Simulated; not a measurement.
**The series with 20 electrons, Ca to Hs⁸⁸⁺**

The task here is to estimate one member of a computed series from the others.

The numbers are computed with a radial shooting solver on a logarithmic mesh, Libxc functionals (Dirac Kohn-Sham, LDA (Slater exchange, Perdew-Wang correlation), spin-unpolarised, spherical densities, finite nucleus; open shells fill j = l - 1/2 first), except any that are marked as measured or tabulated.

### What is computed

```
electrons     : 20
ions          : Ca, Ni⁸⁺, Kr¹⁶⁺, Ru²⁴⁺, Te³²⁺, Nd⁴⁰⁺, Er⁴⁸⁺, Os⁵⁶⁺, Po⁶⁴⁺, U⁷²⁺, Fm⁸⁰⁺, Hs⁸⁸⁺
configuration : NIST ground configuration of each
```

Set-up of the first run:

Input:

```text
Z 20
configuration [Ar] 4s2
relativity Dirac
functional lda,pw
spin unpolarised
j_filling energy
nucleus finite rms 3.4776 fm
c 137.035999084
```

Steps of the session up to this table: Ca, [Ar] 4s2; Ni⁸⁺, [Ar] 3d2; Kr¹⁶⁺, [Ar] 3d2; Ru²⁴⁺, [Ar] 3d2; Te³²⁺, [Ar] 3d2; Nd⁴⁰⁺, [Ar] 3d2; Er⁴⁸⁺, [Ar] 3d2; Os⁵⁶⁺, [Ar] 3d2; Po⁶⁴⁺, [Ar] 3d2; U⁷²⁺, [Ar] 3d2; Fm⁸⁰⁺, [Ar] 3d2; Hs⁸⁸⁺, [Ar] 3d2.

One table of the session follows, with a row left open; its other results are not shown here.

| ion | E (hartree) | ε(2p3/2) (eV) | ε(3s1/2) (eV) | ε(3p1/2) (eV) | ε(3p3/2) (eV) |
| --- | --- | --- | --- | --- | --- |
| Ca | -678.69488 | -333.28 | -46.827 | -28.242 | -27.853 |
| Ni⁸⁺ | ? | ? | ? | ? | ? |
| Kr¹⁶⁺ | -2656.81816 | -2186.0 | -736.11 | -674.68 | -664.27 |
| Ru²⁴⁺ | -4171.40770 | -3781.6 | -1399.5 | -1314.5 | -1286.2 |
| Te³²⁺ | -6055.21730 | -5819.5 | -2280.4 | -2170.2 | -2106.8 |
| Nd⁴⁰⁺ | -8329.0508 | -8303.4 | -3391.5 | -3254.3 | -3128.6 |
| Er⁴⁸⁺ | -11020.3912 | -11238.3 | -4750.1 | -4583.7 | -4355.0 |
| Os⁵⁶⁺ | -14165.8873 | -14630.4 | -6379.9 | -6181.3 | -5790.2 |
| Po⁶⁴⁺ | -17814.6163 | -18487.0 | -8312.5 | -8078.5 | -7439.1 |
| U⁷²⁺ | -22033.2075 | -22816 | -10591.3 | -10318.8 | -9307.7 |
| Fm⁸⁰⁺ | -26918.1103 | -27626 | -13278.5 | -12965.1 | -11402.3 |
| Hs⁸⁸⁺ | -32607.1431 | -32927 | -16462.1 | -16112.2 | -13730.4 |

Estimate the missing values for Ni⁸⁺.

As computed: E (hartree): -1495.99311; ε(2p3/2) (eV): -1031.1; ε(3s1/2) (eV): -281.75; ε(3p1/2) (eV): -242.80; ε(3p3/2) (eV): -240.06. In the column «E (hartree)» it lies between Kr¹⁶⁺ (-2656.81816) and Ca (-678.69488).

Run times: 12 timed runs behind this took 0.07 to 0.08 s of wall time each (median 0.07 s), on one thread (processor not recorded).
